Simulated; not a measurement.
# GeP₂H (doublet): from a generated start to a stationary point

Aim: relax a generated start of GeP₂H (doublet) and see which bonds hold.

The runs use an electronic-structure code, Gaussian basis; UKS PBE0/def2-TZVP.

## (1) The system as given

4 atoms, charge 0, spin multiplicity 2.

Atoms are counted from 1 here; the program's logs count them from 0.

Bond lengths: P1–Ge2 2.213 Å, P1–H4 1.395 Å, Ge2–P3 2.121 Å. Angles: Ge2–P1–H4 94.6°, P1–Ge2–P3 152.8°.

The start was built by rule and, where that kept it together, relaxed with GFN2-xTB. Sticks and bond lists go by distance. No spin-orbit coupling is included. 

## (2) Relaxation

in.yaml reads:

```yaml
crystal:
  periodic: [false, false, false]
  atoms:
    - {symbol: P, position_ang: [-2.097972, -0.378782, -0.003361]}
    - {symbol: Ge, position_ang: [0.030452, 0.228149, 0.001726]}
    - {symbol: P, position_ang: [2.110728, -0.186455, -0.000892]}
    - {symbol: H, position_ang: [-2.586620, 0.927419, 0.006357]}
basis:
  gaussian: {orbitals: def2-TZVP}
magnetization: {spin_polarized: true, initial_magnetization: 1}
hamiltonian: {xc: pbe0}
relax: {f_tol: 0.004, max_steps: 80}
```

Run with:

```bash
$ dft run in.yaml --threads 1 --pin off --events-out ev --progress --plain --max-ram 2176MiB
```

Output:

```text
Functional definition: PBE0
  name "PBE0"
  cite "Adamo & Barone, J. Chem. Phys. 110, 6158 (1999) doi:10.1063/1.478522"
  cite "Perdew, Burke & Ernzerhof, Phys. Rev. Lett. 77, 3865 (1996) doi:10.1103/PhysRevLett.77.3865"
  parent pbe
  parameter a = 0.25
  parameter kappa = 0.804
  parameter beta = 0.06672455060314922
  exchange = (1 - a)*pbe_x(kappa = kappa, mu = beta*pi^2/3) + a*exact_x
  correlation = pbe_c(beta = beta)
1009 factors; their error is unknown
mean field evaluation 1: about -75095.0759 eV, gradient 1.6e1 eV
mean field evaluation 2: about -75091.9973 eV, gradient 2.8e1 eV
mean field evaluation 4: about -75096.2265 eV, gradient 3.1e0 eV
mean field evaluation 8: about -75096.3209 eV, gradient 1.1e-1 eV
mean field evaluation 16: about -75096.6125 eV, gradient 7.6e-3 eV
mean field evaluation 32: about -75096.0683 eV, gradient 3.6e0 eV
mean field -75096.61247127 eV, -2759.7496060072 hartree, gradient 2.5e-5 eV, S^2 0.855522; 5 other end points of the search recorded, 0 dependent functions left out
the calculation of the forces begins
reference -75096.61249568 eV, -2759.7496069040 hartree; 32, 31 occupied and 96, 97 virtual orbitals, 1009 factors
relax step   1: F+E_penalty+E_count = -75096.61247127 eV  Δ(F+E_penalty+E_count) = +0.000e0 eV  max|allowed force component| = 9.197e-1 eV/Å  Δτ_max = 0.0000 Å  (104 SCF iters, accepted)
these checks for a lower state are left out or cut short: starts, cluster_reference, orbital_swaps, neighbouring_geometries, increment
1009 factors; their error is unknown
mean field -75096.69293269 eV, -2759.7525629096 hartree, gradient 1.3e-5 eV, S^2 0.827926; 0 other end points of the search recorded, 0 dependent functions left out
the calculation of the forces begins
reference -75096.69295685 eV, -2759.7525637976 hartree; 32, 31 occupied and 96, 97 virtual orbitals, 1009 factors
relax step   2: F+E_penalty+E_count = -75096.69293269 eV  Δ(F+E_penalty+E_count) = -8.046e-2 eV  max|allowed force component| = 3.424e-1 eV/Å  Δτ_max = 0.0787 Å  (50 SCF iters, accepted)
these checks for a lower state are left out or cut short: starts, cluster_reference, orbital_swaps, neighbouring_geometries, increment
1009 factors; their error is unknown
mean field evaluation 64: about -75096.7216 eV, gradient 3.1e-5 eV
mean field -75096.72163507 eV, -2759.7536177028 hartree, gradient 3.1e-5 eV, S^2 0.821078; 0 other end points of the search recorded, 0 dependent functions left out
the calculation of the forces begins
reference -75096.72165939 eV, -2759.7536185963 hartree; 32, 31 occupied and 96, 97 virtual orbitals, 1009 factors
relax step   3: F+E_penalty+E_count = -75096.72163507 eV  Δ(F+E_penalty+E_count) = -2.870e-2 eV  max|allowed force component| = 4.293e-1 eV/Å  Δτ_max = 0.1950 Å  (49 SCF iters, accepted)
these checks for a lower state are left out or cut short: starts, cluster_reference, orbital_swaps, neighbouring_geometries, increment
1009 factors; their error is unknown
mean field -75096.74484154 eV, -2759.7544705249 hartree, gradient 2.3e-5 eV, S^2 0.816302; 0 other end points of the search recorded, 0 dependent functions left out
the calculation of the forces begins
reference -75096.74486575 eV, -2759.7544714144 hartree; 32, 31 occupied and 96, 97 virtual orbitals, 1009 factors
relax step   4: F+E_penalty+E_count = -75096.74484154 eV  Δ(F+E_penalty+E_count) = -2.321e-2 eV  max|allowed force component| = 3.494e-1 eV/Å  Δτ_max = 0.1409 Å  (48 SCF iters, accepted)
these checks for a lower state are left out or cut short: starts, cluster_reference, orbital_swaps, neighbouring_geometries, increment
1009 factors; their error is unknown
mean field -75096.74874410 eV, -2759.7546139412 hartree, gradient 3.8e-5 eV, S^2 0.815443; 0 other end points of the search recorded, 0 dependent functions left out
the calculation of the forces begins
reference -75096.74876829 eV, -2759.7546148302 hartree; 32, 31 occupied and 96, 97 virtual orbitals, 1009 factors
relax step   5: F+E_penalty+E_count = -75096.74874410 eV  Δ(F+E_penalty+E_count) = -3.903e-3 eV  max|allowed force component| = 1.302e-1 eV/Å  Δτ_max = 0.0093 Å  (46 SCF iters, accepted)
these checks for a lower state are left out or cut short: starts, cluster_reference, orbital_swaps, neighbouring_geometries, increment
1009 factors; their error is unknown
mean field -75096.74937363 eV, -2759.7546370761 hartree, gradient 1.7e-5 eV, S^2 0.815601; 0 other end points of the search recorded, 0 dependent functions left out
the calculation of the forces begins
reference -75096.74939781 eV, -2759.7546379647 hartree; 32, 31 occupied and 96, 97 virtual orbitals, 1009 factors
relax step   6: F+E_penalty+E_count = -75096.74937363 eV  Δ(F+E_penalty+E_count) = -6.295e-4 eV  max|allowed force component| = 2.119e-2 eV/Å  Δτ_max = 0.0110 Å  (45 SCF iters, accepted)
these checks for a lower state are left out or cut short: starts, cluster_reference, orbital_swaps, neighbouring_geometries, increment
1009 factors; their error is unknown
mean field evaluation 96: about -75096.7494 eV, gradient 5.6e-2 eV
mean field -75096.74938253 eV, -2759.7546374031 hartree, gradient 2.0e-5 eV, S^2 0.815773; 0 other end points of the search recorded, 0 dependent functions left out
the calculation of the forces begins
reference -75096.74940672 eV, -2759.7546382918 hartree; 32, 31 occupied and 96, 97 virtual orbitals, 1009 factors
relax step   7: F+E_penalty+E_count = -75096.74938253 eV  Δ(F+E_penalty+E_count) = -8.899e-6 eV  max|allowed force component| = 1.266e-2 eV/Å  Δτ_max = 0.0012 Å  (38 SCF iters, accepted)
these checks for a lower state are left out or cut short: starts, cluster_reference, orbital_swaps, neighbouring_geometries, increment
1009 factors; their error is unknown
mean field -75096.74938551 eV, -2759.7546375126 hartree, gradient 3.0e-5 eV, S^2 0.815565; 0 other end points of the search recorded, 0 dependent functions left out
the calculation of the forces begins
reference -75096.74940969 eV, -2759.7546384012 hartree; 32, 31 occupied and 96, 97 virtual orbitals, 1009 factors
relax step   8: F+E_penalty+E_count = -75096.74938551 eV  Δ(F+E_penalty+E_count) = -2.980e-6 eV  max|allowed force component| = 3.668e-3 eV/Å  Δτ_max = 0.0019 Å  (40 SCF iters, accepted)
1009 factors; their error is unknown
mean field evaluation 128: about -75096.7494 eV, gradient 3.9e-3 eV
mean field -75096.74938551 eV, -2759.7546375126 hartree, gradient 3.0e-5 eV, S^2 0.815565; 6 other end points of the search recorded, 0 dependent functions left out
the calculation of the forces begins
reference -75096.74940969 eV, -2759.7546384012 hartree; 32, 31 occupied and 96, 97 virtual orbitals, 1009 factors
Total energy: -75096.74940969 eV, -2759.7546384012 hartree
Atom 0 at    -2.178813    -0.392359    -0.003483 Å, force    -0.003668     0.002132     0.000015 eV/Å
Atom 1 at    -0.037126    -0.087838    -0.000670 Å, force     0.002793     0.000028     0.000001 eV/Å
Atom 2 at     2.023408     0.045538     0.000834 Å, force     0.002103    -0.000092    -0.000000 eV/Å
Atom 3 at    -2.350881     1.024990     0.007149 Å, force    -0.001228    -0.002068    -0.000016 eV/Å
Dipole moment:    -0.237199     0.084391     0.000578 e Å
```

It took 2.8 min on 1 thread of Arm Neoverse N1, shared host; peak memory 0.37 GiB.

Along the way:

| step | energy from step 1 (eV) | largest force component (eV/Å) |
| --- | --- | --- |
| 1 | 0.0000 | 0.9197 |
| 2 | -0.0805 | 0.3424 |
| 3 | -0.1092 | 0.4293 |
| 4 | -0.1324 | 0.3494 |
| 5 | -0.1363 | 0.1302 |
| 6 | -0.1369 | 0.0212 |
| 7 | -0.1369 | 0.0127 |
| 8 | -0.1369 | 0.0037 |

Distances of close pairs at the start and the end, largest changes first:

| bond | before (Å) | after (Å) | change (Å) |
| --- | --- | --- | --- |
| Ge2–P3 | 2.121 | 2.065 | -0.056 |
| P1–Ge2 | 2.213 | 2.163 | -0.050 |
| P1–H4 | 1.395 | 1.428 | +0.033 |

Mulliken charges at the end point, from the report:

| atom | value (e) |
| --- | --- |
| P1 | -0.17 |
| Ge2 | 0.21 |
| P3 | -0.15 |
| H4 | 0.11 |

At the end: Bond lengths: P1–Ge2 2.163 Å, P1–H4 1.428 Å, Ge2–P3 2.065 Å. Angles: Ge2–P1–H4 88.8°, P1–Ge2–P3 175.6°.

## (3) Outcome

| quantity | value |
| --- | --- |
| steps | 8 |
| energy gained | 0.137 eV |
| shift from the start (rms) | 0.244 Å |
| total energy | -75096.7494 eV |
| dipole moment | 1.21 D |
| ⟨S²⟩ | 0.816 |

The bonds of the start are those of the end. Ge2–P3 went from 2.121 to 2.065 Å. No vibrations were run, so this is a stationary point, not a proven minimum, and this spin need not be the ground state's.
